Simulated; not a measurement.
# HfO2: field gradients as cell or settings change, part 2 of 4

Aim: follow the field gradients at the nuclei of HfO2 through further changes. The cell is an entry of the Crystallography Open Database (COD). Its positions were relaxed in an earlier run. Planned: z stretched by -3 %, ions relaxed; z stretched by -2 %, ions relaxed; z stretched by -1 %, ions relaxed; z stretched by +1 %, ions relaxed.

DFT, PBE, plane-wave PAW, default files, scalar-relativistic, frozen cores. Earlier steps stand in the parts before.

## 3. Z stretched by -2 %, ions relaxed

The input, input.yaml:

```yaml
crystal:
  lattice:
    - [5.0598, 0.0, 0.0]
    - [0.0, 10.0172, 0.0]
    - [0.0, 0.0, 5.123048]
  atoms:
    - { symbol: Hf, position: [0.7451453815, 0.8845374889, 0.9648639292] }
    - { symbol: Hf, position: [0.2451453815, 0.6154625111, 0.0351360708] }
    - { symbol: Hf, position: [0.2548546185, 0.3845374889, 0.5351360708] }
    - { symbol: Hf, position: [0.7548546185, 0.1154625111, 0.4648639292] }
    - { symbol: Hf, position: [0.2548546185, 0.1154625111, 0.0351360708] }
    - { symbol: Hf, position: [0.7548546185, 0.3845374889, 0.9648639292] }
    - { symbol: Hf, position: [0.7451453815, 0.6154625111, 0.4648639292] }
    - { symbol: Hf, position: [0.2451453815, 0.8845374889, 0.5351360708] }
    - { symbol: O, position: [0.8705074914, 0.7907433626, 0.62401653] }
    - { symbol: O, position: [0.3705074914, 0.7092566374, 0.37598347] }
    - { symbol: O, position: [0.1294925086, 0.2907433626, 0.87598347] }
    - { symbol: O, position: [0.6294925086, 0.2092566374, 0.12401653] }
    - { symbol: O, position: [0.1294925086, 0.2092566374, 0.37598347] }
    - { symbol: O, position: [0.6294925086, 0.2907433626, 0.62401653] }
    - { symbol: O, position: [0.8705074914, 0.7092566374, 0.12401653] }
    - { symbol: O, position: [0.3705074914, 0.7907433626, 0.87598347] }
    - { symbol: O, position: [0.5028771638, 0.9764425996, 0.2617206517] }
    - { symbol: O, position: [0.0028771638, 0.5235574004, 0.7382793483] }
    - { symbol: O, position: [0.4971228362, 0.4764425996, 0.2382793483] }
    - { symbol: O, position: [0.9971228362, 0.0235574004, 0.7617206517] }
    - { symbol: O, position: [0.4971228362, 0.0235574004, 0.7382793483] }
    - { symbol: O, position: [0.9971228362, 0.4764425996, 0.2617206517] }
    - { symbol: O, position: [0.5028771638, 0.5235574004, 0.7617206517] }
    - { symbol: O, position: [0.0028771638, 0.9764425996, 0.2382793483] }
kpoints:
  mp_grid: { grid: [5, 3, 5] }
scf:
  occupations: { method: fermi_dirac, width: 0.02 }
hamiltonian:
  xc: pbe
  pseudopotentials: { kind: paw, frozen_core: stored }
output:
  forces: true
  stress: true
  populations: true
  efg: { quadrupole_moments_barn: { Hf: 3.365, O: -0.02558 } }
relax:
  f_tol: 0.02
  max_steps: 60
```

On the command line:

```sh
$ dft run input.yaml --threads 4 --pin off --max-ram 8192MiB --backend cpu --events-out ev --progress --plain --runs-dir out
```

What it wrote:

```text
Warning: output.stress: scf.convergence.dr2_threshold = 1e-7 eV (the SCF's general default) is looser than the 2.4e-9 eV advised for a printed stress (1e-10 eV for each atom of the cell: 24). What an SCF threshold leaves in a stress goes as its square root, and in the free energy as the threshold itself, and one threshold admits the most on a small cell: of the crystals measured, under no hybrid functional and no lock of the moments, on runs that ended without the residual-converged pass, on stresses that held no estimate of that error, the worst erred by over 100 MPa in a component at 1e-7 eV an atom and by under 5 at 1e-10. Every solve of this run answers to scf.convergence.dr2_threshold, and the tensor of one is reported: a single SCF on the reported geometry and on this run's grids (its basis.xc_grid and basis.ecutrho_ratio typed), with scf.convergence.dr2_threshold at 2.4e-9 eV or tighter, prints it and tightens no other solve. Else set scf.convergence.dr2_threshold to 2.4e-9 eV or tighter. The threshold is an SCF's pass mark: one that does not reach it within its budget of iterations ends unconverged, or closes short of it on a stop that the run arms, and scf.convergence.dr2_threshold's page says what that costs each kind of run
Warning: RAYON_NUM_THREADS=4 ignored (pool sized by the plan → 4); use --threads N
Hf: output.efg is read without spin–orbit coupling, which moves field gradients at and beside such atoms by some per cent and up to a factor of two; PAW files take it under magnetization.noncollinear and magnetization.spin_orbit
Engine: dft, x86_64-unknown-linux-gnu
Pseudopotentials: kind: paw
Pseudopotential: Hf, paw, valence charge 26, recommended cutoff 420 eV (normal), Hf.paw
Pseudopotential: O, paw, valence charge 6, recommended cutoff 420 eV (normal), O.paw
Functional definition: PBE
  parameter kappa = 0.804
  parameter beta = 0.06672455060314922
  exchange = pbe_x(kappa = kappa, mu = beta*pi^2/3)
  correlation = pbe_c(beta = beta)
Crystal: 24 atoms, lattice volume = 259.662 Å³
Basis set: ecut = 420 eV, 5085 PW (Γ), exchange–correlation on 72×144×72 points (8 copies of the dense FFT grid, shifted against one another)
Bands: 183, of which v1, the nominal top of the filled ones, is band 152 counted from 1 (151 counted from 0)
Symmetry: 8 space group operations
Space group: Pbca (ITA 61), of the structure as read, at distance tolerance 6.4e-5 Å
k-points: 18 of 75
Non-local potential: Hf, projectors of the file, l = 0: 3, l = 1: 2, l = 2: 2, l = 3: 3
Non-local potential: O, projectors of the file, l = 0: 2, l = 1: 2, l = 2: 1
PAW form: soft (Blöchl's): semilocal exchange-correlation on the pseudo side does not see the compensation charge
PAW one-centre angular grid: Hf, 590 points (default); XC on 64 Gauss nodes
PAW one-centre angular grid: O, 110 points (default); XC on 64 Gauss nodes
Initial density: superposition of atomic densities (neutral atoms: chi_scale 0, normalization atom), corrected by the library's trained network
Initial wavefunctions: pseudopotential atomic-orbital guess
Functional: x = pbe(κ = 0.804, μ = 0.2195149727645171), c = pbe(β = 0.06672455060314922)
SCF iter   1: F=—  HF=-134892.405084 eV  |F-HF|=—  |Δ(HF+E_count)|=         —  Δρ=3.28e-3  dr2=1.88e-2  ethr=1.77e-3  ⟨swp⟩=5.4  Hψ=9948  notcnv=0  defer=234
preconditioner: auto → Resta (q_TF=auto, 2.801 Å⁻¹)  ε∞=5.6  [insulator: Δε(μ)=4.383 eV  Ē_g=18.250 eV  σ=0.020 eV  W_gap=1.00  n_scr=100 (ndim 8)  ℏωp=39.1 eV  f_vac=0.025  D(μ)=0.00/eV (n_scr^D=0)  ε∞_Penn≈5.6]
SCF iter   2: F=—  HF=-134892.406199 eV  |F-HF|=—  |Δ(HF+E_count)|=   1.11e-3  Δρ=1.60e-3  dr2=2.84e-3  ethr=6.20e-6  ⟨swp⟩=2.0  Hψ=6075  notcnv=0  defer=441
SCF iter   3: F=—  HF=-134892.408017 eV  |F-HF|=—  |Δ(HF+E_count)|=   1.82e-3  Δρ=7.05e-4  dr2=8.44e-4  ethr=9.34e-7  ⟨swp⟩=2.0  Hψ=3820  notcnv=0  defer=441
SCF iter   4: F=—  HF=-134892.408481 eV  |F-HF|=—  |Δ(HF+E_count)|=   4.63e-4  Δρ=1.37e-4  dr2=5.49e-5  ethr=2.78e-7  ⟨swp⟩=2.0  Hψ=5421  notcnv=0  defer=441
SCF iter   5: F=—  HF=-134892.408491 eV  |F-HF|=—  |Δ(HF+E_count)|=   1.05e-5  Δρ=8.61e-5  dr2=1.60e-5  ethr=1.81e-8  ⟨swp⟩=2.0  Hψ=5588  notcnv=0  defer=441
SCF iter   6: F=-134892.408486 eV  HF=-134892.408485 eV  |F-HF|=5.34e-7  |Δ(HF+E_count)|=   5.91e-6  Δρ=2.70e-5  dr2=1.54e-6  ethr=3.29e-9  ⟨swp⟩=4.9  Hψ=12367  notcnv=0
SCF 1 converged in 6 iterations: F = -134892.408486 eV  dr2 = 1.54e-6
relax step   1: F+E_penalty+E_count = -134892.40848600 eV  Δ(F+E_penalty+E_count) = +0.000e0 eV  max|allowed force component| = 9.147e-2 eV/Å  Δτ_max = 0.0000 Å  (6 SCF iters, dr2 threshold 1.00e-5 eV, accepted)
Initial density: handed on by an earlier stage of this run
Initial wavefunctions: those handed on with the density
iter 1 solved again at ethr=5.44e-7 eV; its pass at ethr=3.10e-3 eV (dr2=1.65e-3 eV) is discarded
SCF iter   1: F=—  HF=-134892.413210 eV  |F-HF|=—  |Δ(HF+E_count)|=         —  Δρ=1.22e-3  dr2=1.66e-3  ethr=5.44e-7  ⟨swp⟩=2.0  Hψ=8590  notcnv=0  defer=441
preconditioner: auto → Resta (q_TF=auto, 2.801 Å⁻¹)  ε∞=5.6  [insulator: Δε(μ)=4.353 eV  Ē_g=18.253 eV  σ=0.020 eV  W_gap=1.00  n_scr=100 (ndim 8)  ℏωp=39.1 eV  f_vac=0.025  D(μ)=0.00/eV (n_scr^D=0)  ε∞_Penn≈5.6]
SCF iter   2: F=—  HF=-134892.412952 eV  |F-HF|=—  |Δ(HF+E_count)|=   2.58e-4  Δρ=6.39e-4  dr2=4.37e-4  ethr=5.44e-7  ⟨swp⟩=2.2  Hψ=4350  notcnv=0  defer=441
SCF iter   3: F=—  HF=-134892.413392 eV  |F-HF|=—  |Δ(HF+E_count)|=   4.40e-4  Δρ=9.98e-5  dr2=1.95e-5  ethr=1.44e-7  ⟨swp⟩=2.0  Hψ=5239  notcnv=0  defer=441
SCF iter   4: F=—  HF=-134892.413396 eV  |F-HF|=—  |Δ(HF+E_count)|=   3.32e-6  Δρ=6.50e-5  dr2=8.84e-6  ethr=6.41e-9  ⟨swp⟩=2.0  Hψ=5013  notcnv=0  defer=441
SCF iter   5: F=-134892.413394 eV  HF=-134892.413394 eV  |F-HF|=1.14e-7  |Δ(HF+E_count)|=   1.66e-6  Δρ=1.28e-5  dr2=2.87e-7  ethr=1.72e-10  ⟨swp⟩=3.4  Hψ=13397  notcnv=0
SCF 2 converged in 5 iterations: F = -134892.413394 eV  dr2 = 2.87e-7
relax step   2: F+E_penalty+E_count = -134892.41339401 eV  Δ(F+E_penalty+E_count) = -4.908e-3 eV  max|allowed force component| = 6.932e-2 eV/Å  Δτ_max = 0.0107 Å  (5 SCF iters, dr2 threshold 5.23e-7 eV, accepted)
SCF iter   1: F=—  HF=-134892.415585 eV  |F-HF|=—  |Δ(HF+E_count)|=         —  Δρ=8.93e-4  dr2=1.12e-3  ethr=1.66e-6  ⟨swp⟩=2.0  Hψ=6287  notcnv=0  defer=441
preconditioner: auto → Resta (q_TF=auto, 2.801 Å⁻¹)  ε∞=5.6  [insulator: Δε(μ)=4.347 eV  Ē_g=18.252 eV  σ=0.020 eV  W_gap=1.00  n_scr=100 (ndim 8)  ℏωp=39.1 eV  f_vac=0.025  D(μ)=0.00/eV (n_scr^D=0)  ε∞_Penn≈5.6]
SCF iter   2: F=—  HF=-134892.415340 eV  |F-HF|=—  |Δ(HF+E_count)|=   2.45e-4  Δρ=4.61e-4  dr2=2.98e-4  ethr=3.67e-7  ⟨swp⟩=1.0  Hψ=3798  notcnv=0  defer=441
SCF iter   3: F=—  HF=-134892.415280 eV  |F-HF|=—  |Δ(HF+E_count)|=   6.01e-5  Δρ=1.28e-4  dr2=3.04e-5  ethr=9.80e-8  ⟨swp⟩=2.0  Hψ=5445  notcnv=0  defer=441
SCF iter   4: F=—  HF=-134892.415692 eV  |F-HF|=—  |Δ(HF+E_count)|=   4.12e-4  Δρ=3.57e-5  dr2=3.01e-6  ethr=9.99e-9  ⟨swp⟩=2.0  Hψ=5013  notcnv=0  defer=441
SCF iter   5: F=—  HF=-134892.415692 eV  |F-HF|=—  |Δ(HF+E_count)|=   2.36e-7  Δρ=1.05e-5  dr2=2.51e-7  ethr=9.90e-10  ⟨swp⟩=2.0  Hψ=4121  notcnv=0  defer=441
SCF iter   6: F=—  HF=-134892.415692 eV  |F-HF|=—  |Δ(HF+E_count)|=   1.33e-7  Δρ=7.46e-6  dr2=1.17e-7  ethr=3.29e-11  ⟨swp⟩=4.8  Hψ=12278  notcnv=0
SCF iter   7: F=-134892.415692 eV  HF=-134892.415692 eV  |F-HF|=1.28e-9  |Δ(HF+E_count)|=   4.24e-8  Δρ=1.27e-6  dr2=3.35e-9  ethr=3.29e-11  ⟨swp⟩=4.4  Hψ=10766  notcnv=0
SCF 3 converged in 7 iterations: F = -134892.415692 eV  dr2 = 3.35e-9
relax step   3: F+E_penalty+E_count = -134892.41569231 eV  Δ(F+E_penalty+E_count) = -2.298e-3 eV  max|allowed force component| = 2.279e-2 eV/Å  Δτ_max = 0.0053 Å  (7 SCF iters, accepted)
SCF iter   1: F=—  HF=-134892.415687 eV  |F-HF|=—  |Δ(HF+E_count)|=         —  Δρ=5.98e-4  dr2=5.23e-4  ethr=1.00e-6  ⟨swp⟩=2.0  Hψ=6219  notcnv=0  defer=441
preconditioner: auto → Resta (q_TF=auto, 2.801 Å⁻¹)  ε∞=5.6  [insulator: Δε(μ)=4.359 eV  Ē_g=18.252 eV  σ=0.020 eV  W_gap=1.00  n_scr=100 (ndim 8)  ℏωp=39.1 eV  f_vac=0.025  D(μ)=0.00/eV (n_scr^D=0)  ε∞_Penn≈5.6]
SCF iter   2: F=—  HF=-134892.415557 eV  |F-HF|=—  |Δ(HF+E_count)|=   1.30e-4  Δρ=3.00e-4  dr2=1.17e-4  ethr=1.72e-7  ⟨swp⟩=1.0  Hψ=3798  notcnv=0  defer=441
SCF iter   3: F=—  HF=-134892.415531 eV  |F-HF|=—  |Δ(HF+E_count)|=   2.55e-5  Δρ=6.63e-5  dr2=7.16e-6  ethr=3.84e-8  ⟨swp⟩=2.0  Hψ=5445  notcnv=0  defer=441
SCF iter   4: F=—  HF=-134892.415939 eV  |F-HF|=—  |Δ(HF+E_count)|=   4.08e-4  Δρ=2.20e-5  dr2=1.00e-6  ethr=2.35e-9  ⟨swp⟩=2.0  Hψ=5013  notcnv=0  defer=441
SCF iter   5: F=-134892.415938 eV  HF=-134892.415939 eV  |F-HF|=1.07e-8  |Δ(HF+E_count)|=   3.75e-8  Δρ=5.57e-6  dr2=8.78e-8  ethr=3.29e-11  ⟨swp⟩=3.8  Hψ=12705  notcnv=0
SCF 4 converged in 5 iterations: F = -134892.415938 eV  dr2 = 8.78e-8
relax step   4: F+E_penalty+E_count = -134892.41593849 eV  Δ(F+E_penalty+E_count) = -2.462e-4 eV  max|allowed force component| = 1.746e-2 eV/Å  Δτ_max = 0.0026 Å  (5 SCF iters, accepted)
NSCF: frozen V_eff on 18 k-points
the band table was solved once a step of the walk had ended and its energy, with any forces and stress, was formed, with the checks that follow a solve (12731 applications of the Hamiltonian). They found nothing against the state; the energy, forces and stress were not computed again (output.eigenvalues in the input reference)
SCF converged after 5 iterations
Free energy (F): -134892.415938 eV
Harris-Foulkes:  -134892.415939 eV  (|F-HF|=1.07e-8)
Internal energy: -134892.415938 eV  (E = F + TS)
E sigma→0 (E₀):  -134892.415938 eV
Fermi energy:    17.568955 eV
--- Per-component energies (eV) ---
  E_band       = 433.321677
  E_kinetic    = 6199.407796
  E_local      = -46309.645873  (includes V_loc(G=0)·N_el)
  E_nonlocal   = -9172.509356
  E_hartree    = 21272.134390
  E_xc         = -3588.983445
  E_vxc        = -3647.489419  (∫ρ·V_xc dr)
  E_paw        = -57952.549987  (= ΣΔE_a)
  E_vpaw       = 10819.237485  (= ΣTr[D̂ρ^β])
  E_aug_tail   = 0.039539  (compensation charges beyond the density's cutoff)
  E_ewald      = -45340.309003
  E_smearing   = -0.000000  (= −TS)
  E_closure    = 0.000000  (closes the sum)
  Σ components = -134892.415938   (vs F -134892.415938, Δ=0.00e0)
--- Forces (eV/Å), atoms counted from 1 ---
  atom   1  Hf     0.00269782     0.01746338     0.00290229
  atom   2  Hf     0.00269782    -0.01746338    -0.00290229
  atom   3  Hf    -0.00269782     0.01746338    -0.00290229
  atom   4  Hf    -0.00269782    -0.01746338     0.00290229
  atom   5  Hf    -0.00269782    -0.01746338    -0.00290229
  atom   6  Hf    -0.00269782     0.01746338     0.00290229
  atom   7  Hf     0.00269782    -0.01746338     0.00290229
  atom   8  Hf     0.00269782     0.01746338    -0.00290229
  atom   9  O     -0.00031376    -0.00128183     0.00053988
  atom  10  O     -0.00031376     0.00128183    -0.00053988
  atom  11  O      0.00031376    -0.00128183    -0.00053988
  atom  12  O      0.00031376     0.00128183     0.00053988
  atom  13  O      0.00031376     0.00128183    -0.00053988
  atom  14  O      0.00031376    -0.00128183     0.00053988
  atom  15  O     -0.00031376     0.00128183     0.00053988
  atom  16  O     -0.00031376    -0.00128183    -0.00053988
  atom  17  O      0.00593939     0.00057970    -0.00496765
  atom  18  O      0.00593939    -0.00057970     0.00496765
  atom  19  O     -0.00593939     0.00057970     0.00496765
  atom  20  O     -0.00593939    -0.00057970    -0.00496765
  atom  21  O     -0.00593939    -0.00057970     0.00496765
  atom  22  O     -0.00593939     0.00057970    -0.00496765
  atom  23  O      0.00593939    -0.00057970    -0.00496765
  atom  24  O      0.00593939     0.00057970     0.00496765
  max |Σ_I F_I| component: 3.47e-18 eV/Å
--- Stress (GPa, compression-positive) ---
        8.705125       0.000000       0.000000
        0.000000       9.236954       0.000000
        0.000000       0.000000      15.451502
  P = ⅓ Tr σ = 11.1312 GPa (111.312 kbar)
--- PAW observables at the nuclei: V_zz in 10²¹ V/m², potentials from the cell's mean, atoms counted from 1 ---
  atom   1  Hf V_zz =   +10.549745   η = 0.5779   by run symmetry: allowed   C_q = +858.3836 MHz
            electrostatic potential = -14180.923014 V   contact ρ = none
  atom   2  Hf V_zz =   +10.549745   η = 0.5779   by run symmetry: allowed   C_q = +858.3836 MHz
            electrostatic potential = -14180.923014 V   contact ρ = none
  atom   3  Hf V_zz =   +10.549745   η = 0.5779   by run symmetry: allowed   C_q = +858.3836 MHz
            electrostatic potential = -14180.923014 V   contact ρ = none
  atom   4  Hf V_zz =   +10.549745   η = 0.5779   by run symmetry: allowed   C_q = +858.3836 MHz
            electrostatic potential = -14180.923014 V   contact ρ = none
  atom   5  Hf V_zz =   +10.549745   η = 0.5779   by run symmetry: allowed   C_q = +858.3836 MHz
            electrostatic potential = -14180.923014 V   contact ρ = none
  atom   6  Hf V_zz =   +10.549745   η = 0.5779   by run symmetry: allowed   C_q = +858.3836 MHz
            electrostatic potential = -14180.923014 V   contact ρ = none
  atom   7  Hf V_zz =   +10.549745   η = 0.5779   by run symmetry: allowed   C_q = +858.3836 MHz
            electrostatic potential = -14180.923014 V   contact ρ = none
  atom   8  Hf V_zz =   +10.549745   η = 0.5779   by run symmetry: allowed   C_q = +858.3836 MHz
            electrostatic potential = -14180.923014 V   contact ρ = none
  atom   9  O  V_zz =    -2.941426   η = 0.5696   by run symmetry: allowed   C_q = +1.8193 MHz
            electrostatic potential = -631.870322 V   contact ρ = none
  atom  10  O  V_zz =    -2.941426   η = 0.5696   by run symmetry: allowed   C_q = +1.8193 MHz
            electrostatic potential = -631.870322 V   contact ρ = none
  atom  11  O  V_zz =    -2.941426   η = 0.5696   by run symmetry: allowed   C_q = +1.8193 MHz
            electrostatic potential = -631.870322 V   contact ρ = none
  atom  12  O  V_zz =    -2.941426   η = 0.5696   by run symmetry: allowed   C_q = +1.8193 MHz
            electrostatic potential = -631.870322 V   contact ρ = none
  atom  13  O  V_zz =    -2.941426   η = 0.5696   by run symmetry: allowed   C_q = +1.8193 MHz
            electrostatic potential = -631.870322 V   contact ρ = none
  atom  14  O  V_zz =    -2.941426   η = 0.5696   by run symmetry: allowed   C_q = +1.8193 MHz
            electrostatic potential = -631.870322 V   contact ρ = none
  atom  15  O  V_zz =    -2.941426   η = 0.5696   by run symmetry: allowed   C_q = +1.8193 MHz
            electrostatic potential = -631.870322 V   contact ρ = none
  atom  16  O  V_zz =    -2.941426   η = 0.5696   by run symmetry: allowed   C_q = +1.8193 MHz
            electrostatic potential = -631.870322 V   contact ρ = none
  atom  17  O  V_zz =    -1.293580   η = 0.8397   by run symmetry: allowed   C_q = +0.8001 MHz
            electrostatic potential = -631.464081 V   contact ρ = none
  atom  18  O  V_zz =    -1.293580   η = 0.8397   by run symmetry: allowed   C_q = +0.8001 MHz
            electrostatic potential = -631.464081 V   contact ρ = none
  atom  19  O  V_zz =    -1.293580   η = 0.8397   by run symmetry: allowed   C_q = +0.8001 MHz
            electrostatic potential = -631.464081 V   contact ρ = none
  atom  20  O  V_zz =    -1.293580   η = 0.8397   by run symmetry: allowed   C_q = +0.8001 MHz
            electrostatic potential = -631.464081 V   contact ρ = none
  atom  21  O  V_zz =    -1.293580   η = 0.8397   by run symmetry: allowed   C_q = +0.8001 MHz
            electrostatic potential = -631.464081 V   contact ρ = none
  atom  22  O  V_zz =    -1.293580   η = 0.8397   by run symmetry: allowed   C_q = +0.8001 MHz
            electrostatic potential = -631.464081 V   contact ρ = none
  atom  23  O  V_zz =    -1.293580   η = 0.8397   by run symmetry: allowed   C_q = +0.8001 MHz
            electrostatic potential = -631.464081 V   contact ρ = none
  atom  24  O  V_zz =    -1.293580   η = 0.8397   by run symmetry: allowed   C_q = +0.8001 MHz
            electrostatic potential = -631.464081 V   contact ρ = none
--- Band table (eV; the first three rows and the last of 18) ---
[... 4 lines left out ...]
--- Relaxed structure (4 steps of the walk, 4 accepted, 0 SCFs on fresh bases) ---
  F+E_penalty+E_count = -134892.41593849 eV   max|allowed force component| = 1.746e-2 eV/Å
  atoms:
    - { symbol: Hf, position: [0.7448249305894996, 0.8843935773433484, 0.9657998740434223] }
    - { symbol: Hf, position: [0.24482493058949964, 0.6156064226566516, 0.03420012595657765] }
    - { symbol: Hf, position: [0.2551750694105004, 0.38439357734334856, 0.5342001259565776] }
    - { symbol: Hf, position: [0.7551750694105004, 0.11560642265665144, 0.4657998740434224] }
    - { symbol: Hf, position: [0.2551750694105004, 0.11560642265665144, 0.03420012595657765] }
    - { symbol: Hf, position: [0.7551750694105004, 0.38439357734334856, 0.9657998740434223] }
    - { symbol: Hf, position: [0.7448249305894996, 0.6156064226566516, 0.4657998740434224] }
    - { symbol: Hf, position: [0.24482493058949964, 0.8843935773433484, 0.5342001259565776] }
    - { symbol: O, position: [0.8698015397992561, 0.7915280979735817, 0.6213006236921865] }
    - { symbol: O, position: [0.3698015397992561, 0.7084719020264183, 0.3786993763078134] }
    - { symbol: O, position: [0.1301984602007439, 0.2915280979735816, 0.8786993763078135] }
    - { symbol: O, position: [0.6301984602007439, 0.2084719020264184, 0.12130062369218654] }
    - { symbol: O, position: [0.1301984602007439, 0.2084719020264184, 0.3786993763078134] }
    - { symbol: O, position: [0.6301984602007439, 0.2915280979735816, 0.6213006236921865] }
    - { symbol: O, position: [0.8698015397992561, 0.7084719020264183, 0.12130062369218654] }
    - { symbol: O, position: [0.3698015397992561, 0.7915280979735817, 0.8786993763078135] }
    - { symbol: O, position: [0.5027243788307053, 0.9764238954167566, 0.2613598215568893] }
    - { symbol: O, position: [0.002724378830705317, 0.5235761045832436, 0.7386401784431106] }
    - { symbol: O, position: [0.4972756211692947, 0.47642389541675645, 0.2386401784431107] }
    - { symbol: O, position: [0.9972756211692945, 0.023576104583243575, 0.7613598215568893] }
    - { symbol: O, position: [0.4972756211692947, 0.023576104583243575, 0.7386401784431106] }
    - { symbol: O, position: [0.9972756211692945, 0.47642389541675645, 0.2613598215568893] }
    - { symbol: O, position: [0.5027243788307053, 0.5235761045832436, 0.7613598215568893] }
    - { symbol: O, position: [0.002724378830705317, 0.9764238954167566, 0.23864017844311067] }
--- Löwdin populations: 24 sites ---
  site symbol       q [e]
     0     Hf     24.5866
     1     Hf     24.5866
     2     Hf     24.5866
     3     Hf     24.5866
     4     Hf     24.5866
     5     Hf     24.5866
     6     Hf     24.5866
     7     Hf     24.5866
     8      O      6.6652
     9      O      6.6652
    10      O      6.6652
    11      O      6.6652
    12      O      6.6652
    13      O      6.6652
    14      O      6.6652
    15      O      6.6652
    16      O      6.6556
    17      O      6.6556
    18      O      6.6556
    19      O      6.6556
    20      O      6.6556
    21      O      6.6556
    22      O      6.6556
    23      O      6.6556
  spilling = 0.002437 (of n_electrons = 304.000000)
```

It took 20 s on 4 threads of AMD EPYC 9R45 (Zen 5), shared host; peak memory 1.7 GiB.

The steps of the relaxation:

```
step  energy change (eV)  largest force component (eV/Å)
   1              0.0000                           0.091
   2             -0.0049                           0.069
   3             -0.0072                           0.023
   4             -0.0075                           0.017
```

Largest displacement: 0.016 Å (atom 16 and its like, O); mean 0.008 Å.

State: gap on the mesh 4.36 eV, largest force 0.018 eV/Å, pressure 11.1 GPa.

What changed since step 2 (V_zz in 10²¹ V/m²):

```
site          atoms  V_zz, step 2  V_zz, step 3  η, step 2  η, step 3
  Hf     1, 2, 3, …         10.42         10.55       0.80       0.58
  O9   9, 10, 11, …         -2.96         -2.94       0.62       0.57
 O17  17, 18, 19, …          1.24         -1.29       0.97       0.84
```

The sizes of the gradients above 0.15 moved by 1.2 % in the median, 5 % at the site that moves most (small gradients counted from 0.15; O17, 1.24 to -1.29), with a change of sign at O17 (η is near 1 before and after, so this only swaps two nearly equal components). With rigid cores the core electrons don't respond to the crystal's field.

(Continued in part 3 of 4.)
